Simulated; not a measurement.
# The molybdenum atom (septet): wave-function methods side by side, def2-SVP, part 2 of 2

Gaussian basis; def2-SVP, core rule «outside noble gas», up to 4 orbitals frozen.

### 9 CASSCF and MRCISD+Q, 6 electrons in 6 orbitals

in.yaml

```yaml
crystal:
  periodic: [false, false, false]
  atoms:
    - {symbol: Mo, position_ang: [0.000000, 0.000000, 0.000000]}
basis:
  gaussian: {orbitals: def2-SVP}
magnetization: {spin_polarized: false, initial_magnetization: 6}
correlation: {method: fic_mrcisd_q, electrons: outside_noble_gas, active_space: {window: {electrons: 6, orbitals: 6}, shells: [{species: Mo, l: s, shell: 5}, {species: Mo, l: d, shell: 4}]}}
```

Run with:

```sh
dft run in.yaml --threads 1 --pin off --events-out ev --progress --plain --max-ram 2393MiB
```

The program printed (excerpt; [...] marks lines left out):

```text
Functional definition: HF
  name "HF"
  cite "Fock, Z. Phys. 61, 126 (1930) doi:10.1007/BF01340294"
  parent pbe
[...]
295 factors; integrals over basis functions are off by at most 2.5e-8 eV
[...]
mean field -1837.95286221 eV, -67.5435218771 hartree, gradient 1.0e-6 eV, S^2 12.000000; 0 other end points of the search recorded, 0 dependent functions left out
reference -1837.95286221 eV, -67.5435218771 hartree; 10, 4 occupied and 21, 27 virtual orbitals, 295 factors
state -1837.95286221 eV, -67.5435218771 hartree
contracted CI cycle   1: correlation 0.00000000 eV, 0.0000000000 hartree, residual 1.07e1 eV
contracted CI cycle   2: correlation -1.57941736 eV, -0.0580425173 hartree, residual 8.26e-1 eV
contracted CI cycle   3: correlation -1.60379612 eV, -0.0589384205 hartree, residual 2.47e-1 eV
contracted CI cycle   4: correlation -1.60596876 eV, -0.0590182634 hartree, residual 8.20e-2 eV
contracted CI cycle   5: correlation -1.60623462 eV, -0.0590280334 hartree, residual 1.65e-2 eV
contracted CI cycle   6: correlation -1.60624239 eV, -0.0590283192 hartree, residual 3.38e-3 eV
contracted CI cycle   7: correlation -1.60624259 eV, -0.0590283265 hartree, residual 7.69e-4 eV
state -1837.95286221 eV, -67.5435218771 hartree; corrected -1839.60650533 eV, -67.6042921408 hartree
Total energy: -1839.60650533 eV, -67.6042921408 hartree
Checks for a lower state left out: starts, orbital_swaps
```

Wall time 0.27 s (1 thread of Intel Xeon 6975P-C, shared host).

From the report: 1 determinant; active occupations 1.00, 1.00, 1.00, 1.00, 1.00, 1.00.

### 10 CASSCF and MRCISD+Q(relaxed), 6 electrons in 6 orbitals

in.yaml

```yaml
crystal:
  periodic: [false, false, false]
  atoms:
    - {symbol: Mo, position_ang: [0.000000, 0.000000, 0.000000]}
basis:
  gaussian: {orbitals: def2-SVP}
magnetization: {spin_polarized: false, initial_magnetization: 6}
correlation: {method: fic_mrcisd_q_relaxed, electrons: outside_noble_gas, active_space: {window: {electrons: 6, orbitals: 6}, shells: [{species: Mo, l: s, shell: 5}, {species: Mo, l: d, shell: 4}]}}
```

The command is unchanged.

The program printed (excerpt; [...] marks lines left out):

```text
Functional definition: HF
  name "HF"
  cite "Fock, Z. Phys. 61, 126 (1930) doi:10.1007/BF01340294"
  parent pbe
[...]
295 factors; integrals over basis functions are off by at most 2.5e-8 eV
[...]
mean field -1837.95286221 eV, -67.5435218771 hartree, gradient 1.0e-6 eV, S^2 12.000000; 0 other end points of the search recorded, 0 dependent functions left out
reference -1837.95286221 eV, -67.5435218771 hartree; 10, 4 occupied and 21, 27 virtual orbitals, 295 factors
state -1837.95286221 eV, -67.5435218771 hartree
contracted CI cycle   1: correlation 0.00000000 eV, 0.0000000000 hartree, residual 1.07e1 eV
contracted CI cycle   2: correlation -1.57941736 eV, -0.0580425173 hartree, residual 8.26e-1 eV
contracted CI cycle   3: correlation -1.60379612 eV, -0.0589384205 hartree, residual 2.47e-1 eV
contracted CI cycle   4: correlation -1.60596876 eV, -0.0590182634 hartree, residual 8.20e-2 eV
contracted CI cycle   5: correlation -1.60623462 eV, -0.0590280334 hartree, residual 1.65e-2 eV
contracted CI cycle   6: correlation -1.60624239 eV, -0.0590283192 hartree, residual 3.38e-3 eV
contracted CI cycle   7: correlation -1.60624259 eV, -0.0590283265 hartree, residual 7.69e-4 eV
state -1837.95286221 eV, -67.5435218771 hartree; corrected -1839.60650533 eV, -67.6042921408 hartree
Total energy: -1839.60650533 eV, -67.6042921408 hartree
Checks for a lower state left out: starts, orbital_swaps
```

Wall time 0.3 s (1 thread of Intel Xeon 6975P-C, shared host).

From the report: 1 determinant; active occupations 1.00, 1.00, 1.00, 1.00, 1.00, 1.00.

### 11 CASSCF and NEVPT4(SD), 6 electrons in 6 orbitals

in.yaml

```yaml
crystal:
  periodic: [false, false, false]
  atoms:
    - {symbol: Mo, position_ang: [0.000000, 0.000000, 0.000000]}
basis:
  gaussian: {orbitals: def2-SVP}
magnetization: {spin_polarized: false, initial_magnetization: 6}
correlation: {method: fic_nevpt4_sd, electrons: outside_noble_gas, active_space: {window: {electrons: 6, orbitals: 6}, shells: [{species: Mo, l: s, shell: 5}, {species: Mo, l: d, shell: 4}]}}
```

The command is unchanged.

The program printed:

```text
Functional definition: HF
  name "HF"
  cite "Fock, Z. Phys. 61, 126 (1930) doi:10.1007/BF01340294"
  parent pbe
  exchange = exact_x
  correlation = 0
295 factors; integrals over basis functions are off by at most 2.5e-8 eV
mean field evaluation 1: about -1837.7685 eV, gradient 8.2e0 eV
mean field evaluation 2: about -1837.7685 eV, gradient 8.2e0 eV
mean field evaluation 4: about -1837.9528 eV, gradient 3.1e-1 eV
mean field evaluation 8: about -1837.9529 eV, gradient 3.6e-4 eV
mean field -1837.95286221 eV, -67.5435218771 hartree, gradient 1.0e-6 eV, S^2 12.000000; 0 other end points of the search recorded, 0 dependent functions left out
reference -1837.95286221 eV, -67.5435218771 hartree; 10, 4 occupied and 21, 27 virtual orbitals, 295 factors
state -1837.95286221 eV, -67.5435218771 hartree
state -1837.95286221 eV, -67.5435218771 hartree; corrected -1839.54658548 eV, -67.6020901268 hartree
Total energy: -1839.54658548 eV, -67.6020901268 hartree
Checks for a lower state left out: starts, orbital_swaps
```

Wall time 0.24 s (1 thread of Intel Xeon 6975P-C, shared host).

From the report: 1 determinant; active occupations 1.00, 1.00, 1.00, 1.00, 1.00, 1.00.

### 12 CASSCF and NEVPT2, 6 electrons in 6 orbitals

in.yaml

```yaml
crystal:
  periodic: [false, false, false]
  atoms:
    - {symbol: Mo, position_ang: [0.000000, 0.000000, 0.000000]}
basis:
  gaussian: {orbitals: def2-SVP}
magnetization: {spin_polarized: false, initial_magnetization: 6}
correlation: {method: sc_nevpt2, electrons: outside_noble_gas, active_space: {window: {electrons: 6, orbitals: 6}, shells: [{species: Mo, l: s, shell: 5}, {species: Mo, l: d, shell: 4}]}}
```

The command is unchanged.

The program printed:

```text
Functional definition: HF
  name "HF"
  cite "Fock, Z. Phys. 61, 126 (1930) doi:10.1007/BF01340294"
  parent pbe
  exchange = exact_x
  correlation = 0
295 factors; integrals over basis functions are off by at most 2.5e-8 eV
mean field evaluation 1: about -1837.7685 eV, gradient 8.2e0 eV
mean field evaluation 2: about -1837.7685 eV, gradient 8.2e0 eV
mean field evaluation 4: about -1837.9528 eV, gradient 3.1e-1 eV
mean field evaluation 8: about -1837.9529 eV, gradient 3.6e-4 eV
mean field -1837.95286221 eV, -67.5435218771 hartree, gradient 1.0e-6 eV, S^2 12.000000; 0 other end points of the search recorded, 0 dependent functions left out
reference -1837.95286221 eV, -67.5435218771 hartree; 10, 4 occupied and 21, 27 virtual orbitals, 295 factors
state -1837.95286221 eV, -67.5435218771 hartree
state -1837.95286221 eV, -67.5435218771 hartree; corrected -1839.12532537 eV, -67.5866091033 hartree
Total energy: -1839.12532537 eV, -67.5866091033 hartree
Checks for a lower state left out: starts, orbital_swaps
```

Run time: 0.15 s. Hardware: 1 thread of Intel Xeon 6975P-C, shared host.

From the report: 1 determinant; active occupations 1.00, 1.00, 1.00, 1.00, 1.00, 1.00.

### 13 Full CI

in.yaml

```yaml
crystal:
  periodic: [false, false, false]
  atoms:
    - {symbol: Mo, position_ang: [0.000000, 0.000000, 0.000000]}
basis:
  gaussian: {orbitals: def2-SVP}
magnetization: {spin_polarized: false, initial_magnetization: 6}
correlation: {method: fci, electrons: outside_noble_gas}
```

The command is unchanged.

The program printed:

```text
Functional definition: HF
  name "HF"
  cite "Fock, Z. Phys. 61, 126 (1930) doi:10.1007/BF01340294"
  parent pbe
  exchange = exact_x
  correlation = 0
295 factors; integrals over basis functions are off by at most 2.5e-8 eV
mean field evaluation 1: about -1837.7685 eV, gradient 8.2e0 eV
mean field evaluation 2: about -1837.7685 eV, gradient 8.2e0 eV
mean field evaluation 4: about -1837.9528 eV, gradient 3.1e-1 eV
mean field evaluation 8: about -1837.9529 eV, gradient 3.6e-4 eV
mean field -1837.95286221 eV, -67.5435218771 hartree, gradient 1.0e-6 eV, S^2 12.000000; 0 other end points of the search recorded, 0 dependent functions left out
mean field evaluation 16: about -1838.0018 eV, gradient 9.3e-2 eV
4 core orbitals not correlated: weight in the atoms' cores, before any rotation towards them, 1.000 or more for the frozen orbitals, at most 0.000 for the correlated occupied ones
reference -1837.95286221 eV, -67.5435218771 hartree; 6, 0 occupied and 21, 27 virtual orbitals, 295 factors
state -1839.61218217 eV, -67.6045007609 hartree
Total energy: -1839.61218217 eV, -67.6045007609 hartree
```

Run time: 5.5 s. Hardware: 1 thread of Intel Xeon 6975P-C, shared host.

From the report: 37,018 determinants, symmetry Ag.

### 14 Natural occupations

Natural occupations of the FCI state about the gap (report; correlated orbitals 1 to 10): 0.991, 0.989, 0.989, 0.989, 0.989, 0.989, 0.006, 0.006, 0.006, 0.005. The count of effectively unpaired electrons, Σ n²(2 − n)², is 6.00; a single determinant of this spin has 6.

### 15 Misses and costs

The yardstick is full CI for this spin, exact in this basis with these frozen cores. Rows without a time come out of other runs: HF, MP2 and CCSD of CCSD(T), CCSDT of CCSDT(Q), CASSCF and MRCISD of the multireference runs.

| method | energy from the lowest RHF (kJ/mol) | from FCI (kJ/mol) | time |
| --- | --- | --- | --- |
| RHF | 0.0 | +160.1 |  |
| UHF | -4.8 | +155.3 |  |
| RMP2 | -138.8 | +21.3 |  |
| UMP2 | -143.4 | +16.7 |  |
| CISD | -155.0 | +5.1 | 0.3 s |
| RCCSD | -157.7 | +2.4 |  |
| UCCSD | -162.2 | -2.1 |  |
| RCCSD(T) | -159.9 | +0.2 | 0.33 s |
| UCCSD(T) | -164.4 | -4.3 | 0.42 s |
| RCCSDT | -160.4 | -0.3 |  |
| UCCSDT | -164.8 | -4.7 |  |
| CISDTQ | -160.0 | +0.1 | 2.3 s |
| RCCSDT(Q) | -160.4 | -0.3 | 1 s |
| UCCSDT(Q) | -164.9 | -4.8 | 0.96 s |
| CASSCF valence | 0.0 | +160.1 |  |
| NEVPT2 valence | -113.1 | +47.0 | 0.15 s |
| NEVPT4(SD) valence | -153.8 | +6.3 | 0.24 s |
| MRCISD valence | -155.0 | +5.1 |  |
| MRCISD+Q valence | -159.6 | +0.5 | 0.27 s |
| MRCISD+Q(relaxed) valence | -159.6 | +0.5 | 0.3 s |
| FCI | -160.1 | 0 | 5.5 s |

Among the levels timed on like hardware and quicker than the yardstick, those that no quicker one beats, quickest first: NEVPT2 valence (0.15 s, +47.0 kJ/mol); NEVPT4(SD) valence (0.24 s, +6.3 kJ/mol); MRCISD+Q valence (0.27 s, +0.5 kJ/mol); RCCSD(T) (0.33 s, +0.2 kJ/mol); CISDTQ (2.3 s, +0.1 kJ/mol). Runs this short are mostly start-up, so their order is noise.

### 16 Outcome

What follows sums up all 2 parts.

```
                         quantity                                                                                           value
         FCI below the RHF energy                                                                                      -1.6593 eV
                    RMP2 from FCI                                                                                    +21.3 kJ/mol
                    UMP2 from FCI                                                                                    +16.7 kJ/mol
                   RCCSD from FCI                                                                                     +2.4 kJ/mol
                RCCSD(T) from FCI                                                                                     +0.2 kJ/mol
                UCCSD(T) from FCI                                                                                     -4.3 kJ/mol
               RCCSDT(Q) from FCI                                                                                     -0.3 kJ/mol
               UCCSDT(Q) from FCI                                                                                     -4.8 kJ/mol
          NEVPT2 valence from FCI                                                                                    +47.0 kJ/mol
      NEVPT4(SD) valence from FCI                                                                                     +6.3 kJ/mol
        MRCISD+Q valence from FCI                                                                                     +0.5 kJ/mol
levels within 1 kcal/mol (43 meV)  RCCSD, UCCSD, RCCSD(T), RCCSDT, CISDTQ, RCCSDT(Q), MRCISD+Q valence, MRCISD+Q(relaxed) valence
                    T1 diagnostic                                                                                           0.007
   effectively unpaired electrons                                                                                            6.00
```

What this shows: RCCSD(T) misses by +0.2 kJ/mol, 0.1 % of the correlation energy. CCSD(T) misses by +0.2 kJ/mol on the restricted determinant and by -4.3 kJ/mol on the unrestricted one; the two need not hold the same state or core. UCCSD, UCCSD(T), RCCSDT, UCCSDT, RCCSDT(Q), UCCSDT(Q) fall below full CI: unrestricted runs freeze a spin-polarised core, another one than full CI's, and coupled cluster isn't variational. One determinant dominates. Of the multireference levels listed MRCISD+Q valence comes nearest in total energy (+0.5 kJ/mol), which doesn't show that its space is the better one. These misses are within one basis, not against nature; the frozen cores of restricted and unrestricted runs differ, which can shift their rows.
